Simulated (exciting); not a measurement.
# InPt (R-3m) in exciting: reference runs

Aim: a first look at InPt with PBEsol, on the cell as given.

Everything below comes from runs of exciting sodium. Logs are shortened: lines on timing, memory, paths and dates and some standing lists are left out, and cuts for length are marked.

**1. The structure**

The structure is trigonal, space group R-3m (No. 166). The conventional cell has a = 3.165 Å, b = 3.165 Å, c = 12.986 Å, α = 90.00°, β = 90.00°, γ = 120.00°. Pt (site symmetry -3m) is surrounded by 6 In at 2.83 Å and 6 Pt at 3.16 Å. In (site symmetry -3m) has 6 Pt at 2.83 Å and 6 In at 3.16 Å as nearest neighbours.

The cell comes from a database or a generator and needn't be the stable form of this composition.

**2. Single point, PBEsol**

input.xml reads:

```xml
<input>
  <title>InPt</title>
  <structure speciespath="./" tshift="false">
    <crystal scale="1">
      <basevect>2.990383994049 1.726499003880 8.179933606955</basevect>
      <basevect>-2.990383994049 1.726499003880 8.179933606955</basevect>
      <basevect>0.000000000000 -3.452998007949 8.179933606955</basevect>
    </crystal>
    <species speciesfile="Pt.xml" rmt="2.3">
      <atom coord="0.000000000000 0.000000000000 0.000000000000"/>
    </species>
    <species speciesfile="In.xml" rmt="2.3">
      <atom coord="0.500000000000 0.500000000000 0.500000000000"/>
    </species>
  </structure>
  <groundstate do="fromscratch" ngridk="10 10 10" rgkmax="9" gmaxvr="14" lmaxapw="10" lmaxmat="10" lmaxvr="8" xctype="GGA_PBE_SOL" stype="Fermi Dirac" swidth="0.00183747" nempty="14" ValenceRelativity="iora*" epsengy="1e-05" epspot="1e-05" maxscl="60" tforce="true" outputlevel="normal"/>
  <properties>
    <chargedensityplot>
      <plot3d>
        <box grid="24 24 24">
          <origin coord="0 0 0"/>
          <point coord="1 0 0"/>
          <point coord="0 1 0"/>
          <point coord="0 0 1"/>
        </box>
      </plot3d>
    </chargedensityplot>
    <elfplot>
      <plot3d>
        <box grid="24 24 24">
          <origin coord="0 0 0"/>
          <point coord="1 0 0"/>
          <point coord="0 1 0"/>
          <point coord="0 0 1"/>
        </box>
      </plot3d>
    </elfplot>
    <exccplot>
      <plot3d>
        <box grid="24 24 24">
          <origin coord="0 0 0"/>
          <point coord="1 0 0"/>
          <point coord="0 1 0"/>
          <point coord="0 0 1"/>
        </box>
      </plot3d>
    </exccplot>
  </properties>
</input>
```

Potentials or basis: all-electron LAPW+lo, shipped species files, valence relativity iora*.

On the command line:

```
OMP_NUM_THREADS=1 exciting_smp
```

INFO.OUT:

```text
================================================================================
EXCITING SODIUM started
[... 10 lines left out ...]

 Lattice vectors (cartesian) :
      2.9903839940      1.7264990039      8.1799336070
     -2.9903839940      1.7264990039      8.1799336070
      0.0000000000     -3.4529980079      8.1799336070

 Reciprocal lattice vectors (cartesian) :
      1.0505649642      0.6065439649      0.2560405992
     -1.0505649642      0.6065439649      0.2560405992
      0.0000000000     -1.2130879297      0.2560405992

 Unit cell volume                           :     253.3928292866
 Brillouin zone volume                      :       0.9789156786

 Species :    1 (Pt)
     parameters loaded from                 :    Pt.xml
     name                                   :    platinum
     nuclear charge                         :     -78.00000000
     electronic charge                      :      78.00000000
     atomic mass                            :  355605.43990000
     muffin-tin radius                      :       2.30000000
     # of radial points in muffin-tin       :     450

     atomic positions (lattice) :
       1 :   0.00000000  0.00000000  0.00000000

 Species :    2 (In)
     parameters loaded from                 :    In.xml
     name                                   :    indium
     nuclear charge                         :     -49.00000000
     electronic charge                      :      49.00000000
     atomic mass                            :  209300.41010000
     muffin-tin radius                      :       2.30000000
     # of radial points in muffin-tin       :     400

     atomic positions (lattice) :
       1 :   0.50000000  0.50000000  0.50000000

 Total number of atoms per unit cell        :       2

 Spin treatment                             :    spin-unpolarised

 Number of Bravais lattice symmetries       :      12
 Number of crystal symmetries               :      12

 k-point grid                               :      10   10   10
 Total number of k-points                   :     116
 k-point set is reduced with crystal symmetries

 R^MT_min * |G+k|_max (rgkmax)              :       9.00000000
 Species with R^MT_min                      :       1 (Pt)
 Maximum |G+k| for APW functions            :       3.91304348
 Maximum |G| for potential and density      :      14.00000000

 G-vector grid sizes                        :      40    40    40
 Total number of G-vectors                  :   11785

 Maximum angular momentum used for
     APW functions                          :      10
     computing H and O matrix elements      :      10
     potential and density                  :       8
     inner part of muffin-tin               :       2

 Total nuclear charge                       :    -127.00000000
 Total electronic charge                    :     127.00000000
 Total core charge                          :      78.00000000
 Total valence charge                       :      49.00000000

 Number of empty states                     :      14
 Total number of valence states             :      39

 Maximum Hamiltonian size                   :     312
 Maximum number of plane-waves              :     269
 Total number of local-orbitals             :      43

 Exchange-correlation type                  :      22
     PBEsol, Phys. Rev. Lett. 100, 136406 (2008)
     Generalised gradient approximation (GGA)

[... 20 lines left out ...]
+ SCF iteration number :    1                                                  +
++++++++++++++++++++++++++++++++++++++++++++++++++++++++++++++++++++++++++++++++
 Total energy                               :    -24298.91344641
 _______________________________________________________________
 Fermi energy                               :         0.38863078
 Kinetic energy                             :     27294.77867998
 Coulomb energy                             :    -51084.60631891
 Exchange energy                            :      -500.73091313
 Correlation energy                         :        -8.35489435

 DOS at Fermi energy (states/Ha/cell)       :        19.43978165

 Electron charges :
     core                                   :        78.00000000
     core leakage                           :         0.00294051
     valence                                :        49.00000000
     interstitial                           :         4.80739923
     charge in muffin-tin spheres :
                  atom     1    Pt          :        75.49649905
                  atom     2    In          :        46.69610172
     total charge in muffin-tins            :       122.19260077
     total charge                           :       127.00000000

++++++++++++++++++++++++++++++++++++++++++++++++++++++++++++++++++++++++++++++++
+ SCF iteration number :    2                                                  +
++++++++++++++++++++++++++++++++++++++++++++++++++++++++++++++++++++++++++++++++
 Total energy                               :    -24317.05356392
 _______________________________________________________________
 Fermi energy                               :         0.37357699
 Kinetic energy                             :     27282.92213191
 Coulomb energy                             :    -51090.56422617
 Exchange energy                            :      -501.05396889
 Correlation energy                         :        -8.35750077

 DOS at Fermi energy (states/Ha/cell)       :        28.68753078

 Electron charges :
     core                                   :        78.00000000
     core leakage                           :         0.00284305
     valence                                :        49.00000000
     interstitial                           :         4.60737186
     charge in muffin-tin spheres :
                  atom     1    Pt          :        75.74283484
                  atom     2    In          :        46.64979330
     total charge in muffin-tins            :       122.39262814
     total charge                           :       127.00000000
[... 557 lines left out ...]
++++++++++++++++++++++++++++++++++++++++++++++++++++++++++++++++++++++++++++++++
+ SCF iteration number :   22                                                  +
++++++++++++++++++++++++++++++++++++++++++++++++++++++++++++++++++++++++++++++++
 Total energy                               :    -24322.18967876
 _______________________________________________________________
 Fermi energy                               :         0.35978906
 Kinetic energy                             :     27278.95340213
 Coulomb energy                             :    -51091.65048662
 Exchange energy                            :      -501.13419769
 Correlation energy                         :        -8.35839658

 DOS at Fermi energy (states/Ha/cell)       :        25.44487910

 Electron charges :
     core                                   :        78.00000000
     core leakage                           :         0.00279398
     valence                                :        49.00000000
     interstitial                           :         4.56857219
     charge in muffin-tin spheres :
                  atom     1    Pt          :        75.73059558
                  atom     2    In          :        46.70083222
     total charge in muffin-tins            :       122.43142781
     total charge                           :       127.00000000

 RMS change in effective potential (target) :  0.305159E-08  ( 0.100000E-04)
 Absolute change in total energy   (target) :  0.655094E-06  ( 0.100000E-04)
 Charge distance                   (target) :  0.330866E-09  ( 0.100000E-04)
 Abs. change in max-nonIBS-force   (target) :   0.00000      ( 0.500000E-04)

++++++++++++++++++++++++++++++++++++++++++++++++++++++++++++++++++++++++++++++++
| Convergency criteria checked for the last 2 iterations                       +
| Convergence targets achieved. Performing final SCF iteration                 +
++++++++++++++++++++++++++++++++++++++++++++++++++++++++++++++++++++++++++++++++
 Total energy                               :    -24322.18967842
 _______________________________________________________________
 Fermi energy                               :         0.35978906
 Kinetic energy                             :     27278.95340221
 Coulomb energy                             :    -51091.65048638
 Exchange energy                            :      -501.13419767
 Correlation energy                         :        -8.35839658

 DOS at Fermi energy (states/Ha/cell)       :        25.44487931

 Electron charges :
     core                                   :        78.00000000
     core leakage                           :         0.00279398
     valence                                :        49.00000000
     interstitial                           :         4.56857219
     charge in muffin-tin spheres :
                  atom     1    Pt          :        75.73059559
                  atom     2    In          :        46.70083222
     total charge in muffin-tins            :       122.43142781
     total charge                           :       127.00000000

++++++++++++++++++++++++++++++++++++++++++++++++++++++++++++++++++++++++++++++++
+ Self-consistent loop stopped                                                 +
++++++++++++++++++++++++++++++++++++++++++++++++++++++++++++++++++++++++++++++++
 STATE.OUT is written

--------------------------------------------------------------------------------
- Writing atomic positions and forces                                          -
--------------------------------------------------------------------------------

 Atomic positions (lattice) :
 atom     1  Pt  :     0.00000000    0.00000000    0.00000000
 atom     2  In  :     0.50000000    0.50000000    0.50000000

 Total atomic forces including IBS (cartesian) :
 atom     1  Pt  :     0.00000000    0.00000000   -0.00000000
 atom     2  In  :     0.00000000    0.00000000    0.00000000

 Atomic force components including IBS (cartesian) :
 atom     1  Pt  :     0.00000000    0.00000000   -0.00000000   HF force
                 :     0.00000000    0.00000000   -0.00000000   core correction
                 :     0.00000000    0.00000000    0.00000000   IBS correction
 atom     2  In  :    -0.00000000   -0.00000000    0.00000000   HF force
                 :    -0.00000000    0.00000000    0.00000000   core correction
                 :    -0.00000000   -0.00000000    0.00000000   IBS correction

********************************************************************************
[... 7 lines left out ...]
| EXCITING SODIUM stopped                                                      =
================================================================================
```

Run time: 5 min. Hardware: 1 thread of Intel Xeon Platinum 8375C at 2.90GHz (Ice Lake), shared host; peak memory 0.14 GiB.

Results:

| Property | Result |
| --- | --- |
| Free energy | -661840.5052 eV |
| Band gap on the k mesh | none (metal or under the smearing width) |
| All electrons inside the program's atomic spheres | Pt 75.73; In 46.70 (radii Pt 2.3, In 2.3 bohr) |

Caveat: the log's total energy holds no entropy term; the free energy is that total less TS from the occupations.
